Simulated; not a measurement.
# ZrO+ (quartet): PBE, r2SCAN, PBE0, B3LYP, wB97M-V, B2PLYP, RPA-PBE over vertical gaps between states, def2-SVP

Aim: run ZrO+ (quartet) with these functionals over vertical gaps between states, and hold them against the top wave-function level at the same points.

Method: def2-SVP, all electrons in the functionals, frozen cores in the correlation of double hybrids and RPA; program: unnamed code, Gaussian basis.

To be run: PBE, r2SCAN, PBE0, B3LYP, wB97M-V, B2PLYP, RPA-PBE, at charge 1, quartet; charge 1, doublet; charge 1, sextet.

9 further runs of the same task are left out: 6 for a known fault of the program, 3 set aside as unsound or not needed.

**1. The geometry**

The geometry is a PBE0/def2-TZVP stationary point (not a proven minimum). No spin-orbit coupling is included. Elements past krypton take def2 core potentials.

2 atoms, charge 1, spin multiplicity 4.

Atoms are counted from 1 here; the program's logs count them from 0.

Bond lengths: Zr1–O2 1.915 Å.

No dispersion term is added; wB97M-V holds VV10 nonlocal correlation. B3LYP takes the VWN-RPA correlation.

The geometry shown and the zero of energy belong to the point charge 1, quartet. The yardstick, RCCSDTQ, and other wave-function levels (R restricted, U unrestricted, valence and pair active spaces) come from earlier runs.

**2. PBE, charge 1, quartet**

in.yaml

```yaml
crystal:
  periodic: [false, false, false]
  atoms:
    - {symbol: Zr, position_ang: [0.000000, 0.000000, 0.000000]}
    - {symbol: O, position_ang: [0.000000, 0.000000, 1.915000]}
basis:
  gaussian: {orbitals: def2-SVP}
total_charge: 1
magnetization: {spin_polarized: true, initial_magnetization: 3}
hamiltonian: {xc: {name: PBE}}
output: {orbitals: {seedname: orbitals}}
```

On the command line:

```
> dft run in.yaml --threads 1 --pin off --events-out ev --progress --plain --max-ram 4096MiB --backend cpu
```

Output:

```text
Functional definition: PBE
  name "PBE"
  cite "Perdew, Burke & Ernzerhof, Phys. Rev. Lett. 77, 3865 (1996) doi:10.1103/PhysRevLett.77.3865"
  parent pbe
  parameter kappa = 0.804
  parameter beta = 0.06672455060314922
  exchange = pbe_x(kappa = kappa, mu = beta*pi^2/3)
  correlation = pbe_c(beta = beta)
421 factors; their error is unknown
mean field evaluation 1: about -3294.1916 eV, gradient 6.0e1 eV
mean field evaluation 2: about -3075.2829 eV, gradient 1.5e2 eV
mean field evaluation 4: about -3308.5811 eV, gradient 2.6e1 eV
mean field evaluation 8: about -3312.5477 eV, gradient 1.1e-1 eV
mean field evaluation 16: about -3312.5345 eV, gradient 7.3e-5 eV
mean field evaluation 32: about -3312.5680 eV, gradient 3.2e-5 eV
mean field evaluation 64: about -3312.5680 eV, gradient 1.8e-5 eV
mean field evaluation 96: about -3312.5345 eV, gradient 1.1e-3 eV
mean field evaluation 128: about -3311.6328 eV, gradient 4.8e0 eV
mean field evaluation 160: about -3310.5591 eV, gradient 8.7e-1 eV
mean field evaluation 192: about -3312.5511 eV, gradient 1.2e0 eV
mean field evaluation 224: about -3312.5551 eV, gradient 1.7e-2 eV
mean field -3312.56803301 eV, -121.7346298738 hartree, gradient 6.4e-6 eV, S^2 3.751481; 15 other end points of the search recorded, 0 dependent functions left out
reference -3312.56808775 eV, -121.7346318856 hartree; 11, 8 occupied and 34, 37 virtual orbitals, 421 factors
Total energy: -3312.56808775 eV, -121.7346318856 hartree
```

Wall time 14 s (1 thread of AMD EPYC 7R13, shared host).

From the report: ⟨S²⟩ of the determinant 3.751 (pure quartet: 3.75).

**3. PBE, charge 1, doublet**

in.yaml: that of step 2 with these lines changed.

```diff
@@ -8,3 +8,3 @@
 total_charge: 1
-magnetization: {spin_polarized: true, initial_magnetization: 3}
+magnetization: {spin_polarized: true, initial_magnetization: 1}
 hamiltonian: {xc: {name: PBE}}
```

The command is unchanged.

Output:

```text
Functional definition: PBE
  name "PBE"
  cite "Perdew, Burke & Ernzerhof, Phys. Rev. Lett. 77, 3865 (1996) doi:10.1103/PhysRevLett.77.3865"
  parent pbe
  parameter kappa = 0.804
  parameter beta = 0.06672455060314922
  exchange = pbe_x(kappa = kappa, mu = beta*pi^2/3)
  correlation = pbe_c(beta = beta)
421 factors; their error is unknown
mean field evaluation 1: about -3272.6405 eV, gradient 9.4e1 eV
mean field evaluation 2: about -2869.0816 eV, gradient 1.5e2 eV
mean field evaluation 4: about -3285.5042 eV, gradient 7.7e1 eV
mean field evaluation 8: about -3292.2722 eV, gradient 6.9e1 eV
mean field evaluation 16: about -3315.4273 eV, gradient 4.3e-2 eV
mean field evaluation 32: about -3313.7440 eV, gradient 1.0e0 eV
mean field evaluation 64: about -3315.4274 eV, gradient 6.3e-5 eV
mean field evaluation 96: about -3314.1197 eV, gradient 2.7e0 eV
mean field -3315.42741066 eV, -121.8397100643 hartree, gradient 6.3e-6 eV, S^2 0.763327; 7 other end points of the search recorded, 0 dependent functions left out
reference -3315.42747202 eV, -121.8397123192 hartree; 10, 9 occupied and 35, 36 virtual orbitals, 421 factors
Total energy: -3315.42747202 eV, -121.8397123192 hartree
```

It took 7.5 s on 1 thread of AMD EPYC 7R13, shared host.

From the report: ⟨S²⟩ of the determinant 0.763 (pure doublet: 0.75).

From charge 1, quartet: -275.9 kJ/mol.

**4. PBE, charge 1, sextet**

in.yaml: that of step 3 with these lines changed.

```diff
@@ -8,3 +8,3 @@
 total_charge: 1
-magnetization: {spin_polarized: true, initial_magnetization: 1}
+magnetization: {spin_polarized: true, initial_magnetization: 5}
 hamiltonian: {xc: {name: PBE}}
```

Same command.

Output (excerpt; [...] marks lines left out):

```text
Functional definition: PBE
  name "PBE"
  cite "Perdew, Burke & Ernzerhof, Phys. Rev. Lett. 77, 3865 (1996) doi:10.1103/PhysRevLett.77.3865"
  parent pbe
[...]
421 factors; their error is unknown
[...]
mean field -3307.04204788 eV, -121.5315536658 hartree, gradient 1.4e-5 eV, S^2 8.752632; 17 other end points of the search recorded, 0 dependent functions left out
reference -3307.04209955 eV, -121.5315555647 hartree; 12, 7 occupied and 33, 38 virtual orbitals, 421 factors
Total energy: -3307.04209955 eV, -121.5315555647 hartree
```

Wall time 17 s (1 thread of AMD EPYC 7R13, shared host).

From the report: ⟨S²⟩ of the determinant 8.753 (pure sextet: 8.75).

From charge 1, quartet: +533.2 kJ/mol.

**5. r2SCAN, charge 1, quartet**

in.yaml

```yaml
crystal:
  periodic: [false, false, false]
  atoms:
    - {symbol: Zr, position_ang: [0.000000, 0.000000, 0.000000]}
    - {symbol: O, position_ang: [0.000000, 0.000000, 1.915000]}
basis:
  gaussian: {orbitals: def2-SVP}
total_charge: 1
magnetization: {spin_polarized: true, initial_magnetization: 3}
hamiltonian: {xc: {name: r2SCAN}}
```

The command is unchanged.

Output (excerpt; [...] marks lines left out):

```text
Functional definition: r2SCAN
  name "r2SCAN"
  cite "Furness, Kaplan, Ning, Perdew & Sun, J. Phys. Chem. Lett. 11, 8208 (2020) doi:10.1021/acs.jpclett.0c02405"
  cite "Furness, Kaplan, Ning, Perdew & Sun, J. Phys. Chem. Lett. 11, 9248 (2020) doi:10.1021/acs.jpclett.0c03077"
  parent r2scan
[...]
421 factors; their error is unknown
[...]
mean field -3314.11215859 eV, -121.7913754421 hartree, gradient 8.0e-6 eV, S^2 3.753103; 17 other end points of the search recorded, 0 dependent functions left out
reference -3314.11219115 eV, -121.7913766387 hartree; 11, 8 occupied and 34, 37 virtual orbitals, 421 factors
Total energy: -3314.11219115 eV, -121.7913766387 hartree
```

Run time: 20 s. Hardware: 1 thread of AMD EPYC 7R13, shared host.

From the report: ⟨S²⟩ of the determinant 3.753 (pure quartet: 3.75).

**6. r2SCAN, charge 1, doublet**

in.yaml: that of step 5 with these lines changed.

```diff
@@ -8,3 +8,3 @@
 total_charge: 1
-magnetization: {spin_polarized: true, initial_magnetization: 3}
+magnetization: {spin_polarized: true, initial_magnetization: 1}
 hamiltonian: {xc: {name: r2SCAN}}
```

The command is unchanged.

Output (excerpt; [...] marks lines left out):

```text
Functional definition: r2SCAN
  name "r2SCAN"
  cite "Furness, Kaplan, Ning, Perdew & Sun, J. Phys. Chem. Lett. 11, 8208 (2020) doi:10.1021/acs.jpclett.0c02405"
  cite "Furness, Kaplan, Ning, Perdew & Sun, J. Phys. Chem. Lett. 11, 9248 (2020) doi:10.1021/acs.jpclett.0c03077"
  parent r2scan
[...]
421 factors; their error is unknown
[...]
mean field -3316.53722944 eV, -121.8804951521 hartree, gradient 9.6e-6 eV, S^2 0.782391; 6 other end points of the search recorded, 0 dependent functions left out
reference -3316.53726978 eV, -121.8804966348 hartree; 10, 9 occupied and 35, 36 virtual orbitals, 421 factors
Total energy: -3316.53726978 eV, -121.8804966348 hartree
```

It took 20 s on 1 thread of AMD EPYC 7R13, shared host.

From the report: ⟨S²⟩ of the determinant 0.782 (pure doublet: 0.75).

From charge 1, quartet: -234.0 kJ/mol.

**7. r2SCAN, charge 1, sextet**

in.yaml: that of step 6 with these lines changed.

```diff
@@ -8,3 +8,4 @@
 total_charge: 1
-magnetization: {spin_polarized: true, initial_magnetization: 1}
+magnetization: {spin_polarized: true, initial_magnetization: 5}
 hamiltonian: {xc: {name: r2SCAN}}
+output: {forces: true}
```

Same command.

Output (excerpt; [...] marks lines left out):

```text
Functional definition: r2SCAN
  name "r2SCAN"
  cite "Furness, Kaplan, Ning, Perdew & Sun, J. Phys. Chem. Lett. 11, 8208 (2020) doi:10.1021/acs.jpclett.0c02405"
  cite "Furness, Kaplan, Ning, Perdew & Sun, J. Phys. Chem. Lett. 11, 9248 (2020) doi:10.1021/acs.jpclett.0c03077"
  parent r2scan
[...]
421 factors; their error is unknown
[...]
mean field -3308.88072556 eV, -121.5991238244 hartree, gradient 4.8e-6 eV, S^2 8.755361; 17 other end points of the search recorded, 0 dependent functions left out
[...]
reference -3308.88074808 eV, -121.5991246522 hartree; 12, 7 occupied and 33, 38 virtual orbitals, 421 factors
Total energy: -3308.88074808 eV, -121.5991246522 hartree
Atom 0 at     0.000000     0.000000     0.000000 Å, force     0.000000     0.000000    -9.037495 eV/Å
Atom 1 at     0.000000     0.000000     1.915000 Å, force    -0.000000    -0.000000     9.037495 eV/Å
Dipole moment:     0.000000    -0.000005     0.017622 e Å
```

Run time: 32 s. Hardware: 1 thread of AMD EPYC 7R13, shared host.

From the report: ⟨S²⟩ of the determinant 8.755 (pure sextet: 8.75).

From charge 1, quartet: +504.8 kJ/mol.

**8. PBE0, charge 1, quartet**

in.yaml: that of step 7 with these lines changed.

```diff
@@ -8,4 +8,4 @@
 total_charge: 1
-magnetization: {spin_polarized: true, initial_magnetization: 5}
-hamiltonian: {xc: {name: r2SCAN}}
-output: {forces: true}
+magnetization: {spin_polarized: true, initial_magnetization: 3}
+hamiltonian: {xc: {name: PBE0}}
+output: {orbitals: {seedname: orbitals}}
```

The command is unchanged.

Output (excerpt; [...] marks lines left out):

```text
Functional definition: PBE0
  name "PBE0"
  cite "Adamo & Barone, J. Chem. Phys. 110, 6158 (1999) doi:10.1063/1.478522"
  cite "Perdew, Burke & Ernzerhof, Phys. Rev. Lett. 77, 3865 (1996) doi:10.1103/PhysRevLett.77.3865"
  parent pbe
[...]
456 factors; integrals over basis functions are off by at most 9.9e-4 eV
[...]
mean field -3311.94935625 eV, -121.7118939222 hartree, gradient 5.4e-6 eV, S^2 3.752278; 9 other end points of the search recorded, 0 dependent functions left out
reference -3311.94939839 eV, -121.7118954708 hartree; 11, 8 occupied and 34, 37 virtual orbitals, 456 factors
Total energy: -3311.94939839 eV, -121.7118954708 hartree
```

Wall time 8 s (1 thread of AMD EPYC 7R13, shared host).

From the report: ⟨S²⟩ of the determinant 3.752 (pure quartet: 3.75).

**9. PBE0, charge 1, doublet**

in.yaml: that of step 8 with these lines changed.

```diff
@@ -8,3 +8,3 @@
 total_charge: 1
-magnetization: {spin_polarized: true, initial_magnetization: 3}
+magnetization: {spin_polarized: true, initial_magnetization: 1}
 hamiltonian: {xc: {name: PBE0}}
```

The command is unchanged.

Output (excerpt; [...] marks lines left out):

```text
Functional definition: PBE0
  name "PBE0"
  cite "Adamo & Barone, J. Chem. Phys. 110, 6158 (1999) doi:10.1063/1.478522"
  cite "Perdew, Burke & Ernzerhof, Phys. Rev. Lett. 77, 3865 (1996) doi:10.1103/PhysRevLett.77.3865"
  parent pbe
[...]
456 factors; integrals over basis functions are off by at most 9.9e-4 eV
[...]
mean field -3314.27883471 eV, -121.7975006767 hartree, gradient 1.7e-5 eV, S^2 0.778139; 1 other end points of the search recorded, 0 dependent functions left out
reference -3314.27888276 eV, -121.7975024423 hartree; 10, 9 occupied and 35, 36 virtual orbitals, 456 factors
Total energy: -3314.27888276 eV, -121.7975024423 hartree
```

It took 2.6 s on 1 thread of AMD EPYC 7R13, shared host.

From the report: ⟨S²⟩ of the determinant 0.778 (pure doublet: 0.75).

From charge 1, quartet: -224.8 kJ/mol.

The fields below are evaluated on a grid from the run's orbitals.

Frontier orbitals at PBE0/def2-SVP (alpha spin), with the share of their density that lies nearest to each atom:

```
orbital  energy (eV)            lies on
 HOMO-1       -13.49  O2 77 %; Zr1 23 %
   HOMO       -11.71           Zr1 98 %
   LUMO        -8.98           Zr1 94 %
```

ELF in a plane through or near 2 of the atoms.

Values, 10 rows by 14 columns:
```
0.00 0.00 0.00 0.00 0.01 0.02 0.02 0.01 0.00 0.00 0.00 0.00 0.00 0.00
0.00 0.00 0.01 0.05 0.12 0.16 0.11 0.05 0.04 0.03 0.00 0.00 0.00 0.00
0.00 0.00 0.02 0.11 0.28 0.33 0.16 0.15 0.27 0.22 0.09 0.02 0.00 0.00
0.00 0.01 0.04 0.21 0.57 0.77 0.42 0.36 0.65 0.66 0.43 0.18 0.01 0.00
0.00 0.02 0.12 0.59 0.83 0.69 0.77 0.50 0.79 0.79 0.76 0.38 0.03 0.00
0.00 0.03 0.17 0.71 0.78 0.01 0.74 0.53 0.55 0.37 0.81 0.42 0.04 0.00
0.00 0.02 0.07 0.38 0.75 0.89 0.65 0.43 0.78 0.82 0.62 0.29 0.02 0.00
0.00 0.01 0.03 0.15 0.40 0.52 0.24 0.27 0.47 0.43 0.25 0.07 0.00 0.00
0.00 0.00 0.02 0.10 0.22 0.26 0.14 0.11 0.17 0.13 0.05 0.00 0.00 0.00
0.00 0.00 0.00 0.02 0.04 0.07 0.06 0.02 0.01 0.00 0.00 0.00 0.00 0.00
```
The map spans 7.1 Å across and 5.2 Å up, centred on the molecule. Atoms in the plane (x, y in Å): Zr1 (-1.0, 0.0), O2 (1.0, 0.0).

On the surface of density 0.002 e/bohr³ the electrostatic potential runs from 1.77 V near O2 to 12.62 V near Zr1.

The spin density lies nearest to Zr1 83 %; O2 17 % (beta excess).

**10. PBE0, charge 1, sextet**

in.yaml: that of step 9 with these lines changed.

```diff
@@ -8,4 +8,4 @@
 total_charge: 1
-magnetization: {spin_polarized: true, initial_magnetization: 1}
+magnetization: {spin_polarized: true, initial_magnetization: 5}
 hamiltonian: {xc: {name: PBE0}}
-output: {orbitals: {seedname: orbitals}}
+output: {forces: true, orbitals: {seedname: orbitals}}
```

Launched as before.

Output (excerpt; [...] marks lines left out):

```text
Functional definition: PBE0
  name "PBE0"
  cite "Adamo & Barone, J. Chem. Phys. 110, 6158 (1999) doi:10.1063/1.478522"
  cite "Perdew, Burke & Ernzerhof, Phys. Rev. Lett. 77, 3865 (1996) doi:10.1103/PhysRevLett.77.3865"
  parent pbe
[...]
456 factors; integrals over basis functions are off by at most 9.9e-4 eV
[...]
mean field -3306.86545659 eV, -121.5250640557 hartree, gradient 1.3e-5 eV, S^2 8.753733; 11 other end points of the search recorded, 0 dependent functions left out
[...]
reference -3306.86549561 eV, -121.5250654897 hartree; 12, 7 occupied and 33, 38 virtual orbitals, 456 factors
Total energy: -3306.86549561 eV, -121.5250654897 hartree
Atom 0 at     0.000000     0.000000     0.000000 Å, force    -0.000004    -0.000006    -8.997226 eV/Å
Atom 1 at     0.000000     0.000000     1.915000 Å, force     0.000004     0.000006     8.997226 eV/Å
Dipole moment:    -0.000001    -0.000002     0.007297 e Å
```

Wall time 8.5 s (1 thread of AMD EPYC 7R13, shared host).

From the report: ⟨S²⟩ of the determinant 8.754 (pure sextet: 8.75).

From charge 1, quartet: +490.5 kJ/mol.

**11. B3LYP, charge 1, quartet**

in.yaml

```yaml
crystal:
  periodic: [false, false, false]
  atoms:
    - {symbol: Zr, position_ang: [0.000000, 0.000000, 0.000000]}
    - {symbol: O, position_ang: [0.000000, 0.000000, 1.915000]}
basis:
  gaussian: {orbitals: def2-SVP}
total_charge: 1
magnetization: {spin_polarized: true, initial_magnetization: 3}
hamiltonian: {xc: {name: B3LYP}}
```

Same command.

Output (excerpt; [...] marks lines left out):

```text
Functional definition: B3LYP
  name "B3LYP"
  cite "Stephens, Devlin, Chabalowski & Frisch, J. Phys. Chem. 98, 11623 (1994) doi:10.1021/j100096a001"
  cite "Becke, Phys. Rev. A 38, 3098 (1988) doi:10.1103/PhysRevA.38.3098"
  cite "Lee, Yang & Parr, Phys. Rev. B 37, 785 (1988) doi:10.1103/PhysRevB.37.785"
  cite "Vosko, Wilk & Nusair, Can. J. Phys. 58, 1200 (1980) doi:10.1139/p80-159"
[...]
456 factors; integrals over basis functions are off by at most 9.9e-4 eV
[...]
mean field -3314.80709500 eV, -121.8169138843 hartree, gradient 8.5e-6 eV, S^2 3.752317; 10 other end points of the search recorded, 0 dependent functions left out
reference -3314.80731051 eV, -121.8169218041 hartree; 11, 8 occupied and 34, 37 virtual orbitals, 456 factors
Total energy: -3314.80731051 eV, -121.8169218041 hartree
```

Run time: 10 s. Hardware: 1 thread of AMD EPYC 7R13, shared host.

From the report: ⟨S²⟩ of the determinant 3.752 (pure quartet: 3.75).

**12. B3LYP, charge 1, doublet**

in.yaml: that of step 11 with these lines changed.

```diff
@@ -8,3 +8,3 @@
 total_charge: 1
-magnetization: {spin_polarized: true, initial_magnetization: 3}
+magnetization: {spin_polarized: true, initial_magnetization: 1}
 hamiltonian: {xc: {name: B3LYP}}
```

Same command.

Output (excerpt; [...] marks lines left out):

```text
Functional definition: B3LYP
  name "B3LYP"
  cite "Stephens, Devlin, Chabalowski & Frisch, J. Phys. Chem. 98, 11623 (1994) doi:10.1021/j100096a001"
  cite "Becke, Phys. Rev. A 38, 3098 (1988) doi:10.1103/PhysRevA.38.3098"
  cite "Lee, Yang & Parr, Phys. Rev. B 37, 785 (1988) doi:10.1103/PhysRevB.37.785"
  cite "Vosko, Wilk & Nusair, Can. J. Phys. 58, 1200 (1980) doi:10.1139/p80-159"
[...]
456 factors; integrals over basis functions are off by at most 9.9e-4 eV
[...]
mean field -3317.24642481 eV, -121.9065576013 hartree, gradient 2.1e-5 eV, S^2 0.764911; 1 other end points of the search recorded, 0 dependent functions left out
reference -3317.24665716 eV, -121.9065661402 hartree; 10, 9 occupied and 35, 36 virtual orbitals, 456 factors
Total energy: -3317.24665716 eV, -121.9065661402 hartree
```

Wall time 2.2 s (1 thread of AMD EPYC 7R13, shared host).

From the report: ⟨S²⟩ of the determinant 0.765 (pure doublet: 0.75).

From charge 1, quartet: -235.4 kJ/mol.

**13. B3LYP, charge 1, sextet**

in.yaml: that of step 12 with these lines changed.

```diff
@@ -8,3 +8,3 @@
 total_charge: 1
-magnetization: {spin_polarized: true, initial_magnetization: 1}
+magnetization: {spin_polarized: true, initial_magnetization: 5}
 hamiltonian: {xc: {name: B3LYP}}
```

Launched as before.

Output (excerpt; [...] marks lines left out):

```text
Functional definition: B3LYP
  name "B3LYP"
  cite "Stephens, Devlin, Chabalowski & Frisch, J. Phys. Chem. 98, 11623 (1994) doi:10.1021/j100096a001"
  cite "Becke, Phys. Rev. A 38, 3098 (1988) doi:10.1103/PhysRevA.38.3098"
  cite "Lee, Yang & Parr, Phys. Rev. B 37, 785 (1988) doi:10.1103/PhysRevB.37.785"
  cite "Vosko, Wilk & Nusair, Can. J. Phys. 58, 1200 (1980) doi:10.1139/p80-159"
[...]
456 factors; integrals over basis functions are off by at most 9.9e-4 eV
[...]
mean field -3309.47500455 eV, -121.6209631745 hartree, gradient 9.1e-6 eV, S^2 8.753333; 14 other end points of the search recorded, 0 dependent functions left out
reference -3309.47521261 eV, -121.6209708206 hartree; 12, 7 occupied and 33, 38 virtual orbitals, 456 factors
Total energy: -3309.47521261 eV, -121.6209708206 hartree
```

Wall time 12 s (1 thread of AMD EPYC 7R13, shared host).

From the report: ⟨S²⟩ of the determinant 8.753 (pure sextet: 8.75).

From charge 1, quartet: +514.5 kJ/mol.

**14. wB97M-V, charge 1, quartet**

in.yaml: that of step 13 with these lines changed.

```diff
@@ -8,3 +8,4 @@
 total_charge: 1
-magnetization: {spin_polarized: true, initial_magnetization: 5}
-hamiltonian: {xc: {name: B3LYP}}
+magnetization: {spin_polarized: true, initial_magnetization: 3}
+hamiltonian: {xc: {name: wB97M-V}}
+output: {orbitals: {seedname: orbitals}}
```

Same command.

Output (excerpt; [...] marks lines left out):

```text
Functional definition: wB97M-V
  name "wB97M-V"
  cite "Mardirossian & Head-Gordon, J. Chem. Phys. 144, 214110 (2016) doi:10.1063/1.4952647"
  cite "Becke, J. Chem. Phys. 107, 8554 (1997) doi:10.1063/1.475007"
  cite "Vydrov & Van Voorhis, J. Chem. Phys. 133, 244103 (2010) doi:10.1063/1.3521275"
  # Of w^i u^j: cxij and so on, Table III.
[...]
  gx(w, u) = 1 - cx + cx01*u + cx10*w
  gss(w, u) = css00 + css04*u^4 + css10*w + css20*w^2 + css43*w^4*u^3
  gos(w, u) = cos00 + cos10*w + (cos20 + cos21*u)*w^2 + (cos60 + cos61*u)*w^6
[...]
      + integral(e_c_pw_mod_opposite_spin*gos(b97_w_opposite, b97_u_opposite)) + vv10(b, c)
456 factors; integrals over basis functions are off by at most 9.9e-4 eV
110 factors; integrals over basis functions are off by at most 7.2e-5 eV
[...]
mean field -3311.54987207 eV, -121.6972131495 hartree, gradient 6.7e-6 eV, S^2 3.753047; 7 other end points of the search recorded, 0 dependent functions left out
reference -3311.54993231 eV, -121.6972153631 hartree; 11, 8 occupied and 34, 37 virtual orbitals, 456 factors
Total energy: -3311.54993231 eV, -121.6972153631 hartree
```

Wall time 20 s (1 thread of AMD EPYC 7R13, shared host); peak memory 0.29 GiB.

From the report: ⟨S²⟩ of the determinant 3.753 (pure quartet: 3.75).

**15. wB97M-V, charge 1, doublet**

in.yaml: that of step 14 with these lines changed.

```diff
@@ -8,3 +8,3 @@
 total_charge: 1
-magnetization: {spin_polarized: true, initial_magnetization: 3}
+magnetization: {spin_polarized: true, initial_magnetization: 1}
 hamiltonian: {xc: {name: wB97M-V}}
```

The command is unchanged.

Output (excerpt; [...] marks lines left out):

```text
Functional definition: wB97M-V
  name "wB97M-V"
  cite "Mardirossian & Head-Gordon, J. Chem. Phys. 144, 214110 (2016) doi:10.1063/1.4952647"
  cite "Becke, J. Chem. Phys. 107, 8554 (1997) doi:10.1063/1.475007"
  cite "Vydrov & Van Voorhis, J. Chem. Phys. 133, 244103 (2010) doi:10.1063/1.3521275"
  # Of w^i u^j: cxij and so on, Table III.
[...]
  gx(w, u) = 1 - cx + cx01*u + cx10*w
  gss(w, u) = css00 + css04*u^4 + css10*w + css20*w^2 + css43*w^4*u^3
  gos(w, u) = cos00 + cos10*w + (cos20 + cos21*u)*w^2 + (cos60 + cos61*u)*w^6
[...]
      + integral(e_c_pw_mod_opposite_spin*gos(b97_w_opposite, b97_u_opposite)) + vv10(b, c)
450 factors; their error is unknown
110 factors; integrals over basis functions are off by at most 7.2e-5 eV
[...]
mean field -3313.89827297 eV, -121.7835152906 hartree, gradient 2.2e-5 eV, S^2 0.764159; 3 other end points of the search recorded, 0 dependent functions left out
reference -3313.89834253 eV, -121.7835178472 hartree; 10, 9 occupied and 35, 36 virtual orbitals, 450 factors
Total energy: -3313.89834253 eV, -121.7835178472 hartree
```

Run time: 14 s. Hardware: 1 thread of AMD EPYC 7R13, shared host; peak memory 0.29 GiB.

From the report: ⟨S²⟩ of the determinant 0.764 (pure doublet: 0.75).

From charge 1, quartet: -226.6 kJ/mol.

[end of part 1 of 2]
